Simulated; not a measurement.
# F₂MoOS: reading failed and doubtful runs

3 inputs were typed for F₂MoOS. Each is run as it stands; the log then has to tell whether the result can be used.

Method: the settings change from run to run; program: unnamed code, Gaussian basis.

## Step 1: The molecule

The geometry comes from an earlier relaxation with PBE0-D4 in a triple-zeta def2 set; it is a stationary point. Mo takes a core potential in def2 sets; no spin-orbit term is included.

SMILES `[O]=[Mo]([F])([F])=[S]`, 5 atoms, charge 0, spin multiplicity 1.

Atoms are counted from 1 here; the program's logs count them from 0.

Bond lengths: O1–Mo2 1.659 Å, Mo2–F3 1.833 Å, Mo2–F4 1.833 Å, Mo2–S5 2.095 Å. Angles: O1–Mo2–F3 109.6°, O1–Mo2–F4 109.6°, O1–Mo2–S5 107.2°, F3–Mo2–F4 112.2°, F3–Mo2–S5 109.1°, F4–Mo2–S5 109.1°.

## Step 2: Attempt 1

Input file in.yaml:

```yaml
crystal:
  periodic: [false, false, false]
  atoms:
    - {symbol: O, position_ang: [1.059657, -1.735580, 2.483120]}
    - {symbol: Mo, position_ang: [-0.096770, -0.097714, 0.072948]}
    - {symbol: F, position_ang: [-2.668336, 1.939277, 1.183124]}
    - {symbol: F, position_ang: [-1.129733, -2.272102, -2.416997]}
    - {symbol: S, position_ang: [2.835200, 2.166120, -1.322196]}
basis:
  gaussian: {orbitals: STO-3G}
magnetization: {spin_polarized: true, initial_magnetization: 0}
hamiltonian: {xc: {name: wB97}}
```

Run with:

```console
> dft run in.yaml --threads 4 --pin off --events-out ev --progress --plain --max-ram 10444MiB
```

The program printed:

```text
Functional definition: wB97
  name "wB97"
  cite "Chai & Head-Gordon, J. Chem. Phys. 128, 084106 (2008) doi:10.1063/1.2834918"
  cite "Becke, J. Chem. Phys. 107, 8554 (1997) doi:10.1063/1.475007"
  parameter omega = 0.4/bohr
  parameter cx1 = 1.13116
  parameter cx2 = -2.74915
  parameter cx3 = 12.0900
  parameter cx4 = -5.71642
  parameter css1 = -2.55352
  parameter css2 = 11.8926
  parameter css3 = -26.9452
  parameter css4 = 17.0927
  parameter cos1 = 3.99051
  parameter cos2 = -17.0066
  parameter cos3 = 1.07292
  parameter cos4 = 8.88211
  # The coefficients of nought are those of the uniform gas.
  exchange = spin_sum(e_x_unif_sr(omega)*poly(b97_u_x, 1, cx1, cx2, cx3, cx4)) + exact_x_lr(omega)
  correlation = spin_sum(e_c_pw_same_spin*poly(b97_u_same, 1, css1, css2, css3, css4))
      + integral(e_c_pw_opposite_spin*poly(b97_u_opposite, 1, cos1, cos2, cos3, cos4))
621 factors; integrals over basis functions are off by at most 5.3e-5 eV
189 factors; integrals over basis functions are off by at most 3.1e-6 eV
mean field evaluation 1: about -125090.0387 eV, gradient 6.7e1 eV
mean field evaluation 2: about -124327.0161 eV, gradient 4.9e1 eV
mean field evaluation 4: about -125016.3297 eV, gradient 1.3e2 eV
mean field evaluation 8: about -125201.6008 eV, gradient 3.0e1 eV
mean field evaluation 16: about -125219.9934 eV, gradient 1.7e0 eV
mean field evaluation 32: about -125222.9052 eV, gradient 4.5e-2 eV
mean field evaluation 64: about -125222.9180 eV, gradient 2.6e-3 eV
mean field evaluation 96: about -125222.9182 eV, gradient 3.1e-3 eV
Error: SIGTERM received: run cancelled behind 110 evaluations of the mean field
```

It took 91 s on 4 threads of Intel Xeon 6975P-C, shared host.

Diagnosis: The run hit its time limit. The coordinates are in bohr but typed as ångström. The shortest distance is 3.14 Å (O1–Mo2), against 1.66 Å in the relaxed molecule. Cure: take the coordinates from the file in ångström.

## Step 3: Attempt 2

Input file in.yaml:

```yaml
crystal:
  periodic: [false, false, false]
  atoms:
    - {symbol: O, position_ang: [0.560746, -0.918429, 1.314010]}
    - {symbol: Mo, position_ang: [-0.051208, -0.051708, 0.038602]}
    - {symbol: F, position_ang: [-0.597829, -0.902344, -1.229019]}
    - {symbol: F, position_ang: [-0.597829, -1.202344, -1.279019]}
    - {symbol: S, position_ang: [1.500322, 1.146261, -0.699676]}
basis:
  gaussian: {orbitals: def2-SVPD}
hamiltonian: {xc: {name: B97}}
output: {forces: true}
```

The command is unchanged.

The program printed, cut to the lines that bear on the results:

```text
Functional definition: B97
  name "B97"
  cite "Becke, J. Chem. Phys. 107, 8554 (1997) doi:10.1063/1.475007"
[...]
      + integral(e_c_pw_opposite_spin*poly(b97_u_opposite, cos0, cos1, cos2))
1164 factors; their error is unknown
[...]
a density is far from that of the atoms, so the factors are made again for it
1306 factors; integrals over basis functions are off by at most 1.7e-4 eV
mean field -19232.92940751 eV, -706.7971191781 hartree, gradient 2.4e-5 eV, S^2 0.000000; 0 other end points of the search recorded, 0 dependent functions left out
[...]
reference -19232.92943367 eV, -706.7971201395 hartree; 28, 28 occupied and 102, 102 virtual orbitals, 1306 factors
Total energy: -19232.92943367 eV, -706.7971201395 hartree
Atom 0 at     0.560746    -0.918429     1.314010 Å, force     0.428203    -1.698183     2.939103 eV/Å
Atom 1 at    -0.051208    -0.051708     0.038602 Å, force     4.873520    14.541701    17.491344 eV/Å
Atom 2 at    -0.597829    -0.902344    -1.229019 Å, force    -2.846767  6915.779174  1151.741594 eV/Å
Atom 3 at    -0.597829    -1.202344    -1.279019 Å, force    -4.712833 -6930.622894 -1170.137503 eV/Å
Atom 4 at     1.500322     1.146261    -0.699676 Å, force     2.257878     2.000202    -2.034538 eV/Å
Dipole moment:    -0.685514    -0.394625    -0.405871 e Å
```

It took 11 s on 4 threads of Intel Xeon 6975P-C, shared host; peak memory 0.47 GiB.

**Diagnosis.** It ended without an error, which proves nothing about the input. One atom was put on top of another. The shortest distance is 0.30 Å (F3–F4), against 1.66 Å in the relaxed molecule. Its energy is no property of the relaxed molecule. To mend it, restore the atom's position.

## Step 4: Attempt 3

Input file in.yaml:

```yaml
crystal:
  periodic: [false, false, false]
  atoms:
    - {symbol: O, position_ang: [0.560746, -0.918429, 1.314010]}
    - {symbol: Mo, position_ang: [-0.051208, -0.051708, 0.038602]}
    - {symbol: F, position_ang: [-1.412022, 1.026221, 0.626082]}
    - {symbol: F, position_ang: [1.800322, 1.146261, -0.699676]}
    - {symbol: S, position_ang: [1.500322, 1.146261, -0.699676]}
basis:
  gaussian: {orbitals: def2-SVP}
hamiltonian: {xc: {name: BHLYP}, dispersion: d4}
```

The command is unchanged.

The program printed, cut to the lines that bear on the results:

```text
Functional definition: BHLYP
  name "BHLYP"
  cite "Becke, J. Chem. Phys. 98, 1372 (1993) doi:10.1063/1.464304"
  cite "Becke, Phys. Rev. A 38, 3098 (1988) doi:10.1103/PhysRevA.38.3098"
  cite "Lee, Yang & Parr, Phys. Rev. B 37, 785 (1988) doi:10.1103/PhysRevB.37.785"
[...]
877 factors; integrals over basis functions are off by at most 6.1e-4 eV
[...]
a density is far from that of the atoms, so the factors are made again for it
966 factors; integrals over basis functions are off by at most 2.3e-4 eV
mean field -18641.63860681 eV, -685.0675830437 hartree, gradient 1.9e-5 eV, S^2 0.000000; 0 other end points of the search recorded, 0 dependent functions left out
reference -18641.63876703 eV, -685.0675889318 hartree; 28, 28 occupied and 63, 63 virtual orbitals, 966 factors
Total energy: -18641.85806296 eV, -685.0756479084 hartree
```

Run time: 2.4 s. Hardware: 4 threads of Intel Xeon 6975P-C, shared host.

**Diagnosis.** The run converged, but a converged run isn't a right one. One atom was put on top of another. The shortest distance is 0.30 Å (F4–S5), against 1.66 Å in the relaxed molecule. Its energy is no property of the relaxed molecule. Fix: restore the atom's position.

## Step 5: Summary

```csv
attempt,level,ended,cause,time
1,wB97/STO-3G,timeout,the coordinates are in bohr but typed as ångström,91 s
2,B97/def2-SVPD,converged,one atom was put on top of another,11 s
3,BHLYP/def2-SVP,converged,one atom was put on top of another,2.4 s
```

**Reading.** 1 timeout, 2 converged. The dangerous case is the input that converges on a wrong geometry, charge, spin, basis or grid: often only a look at the input shows it.
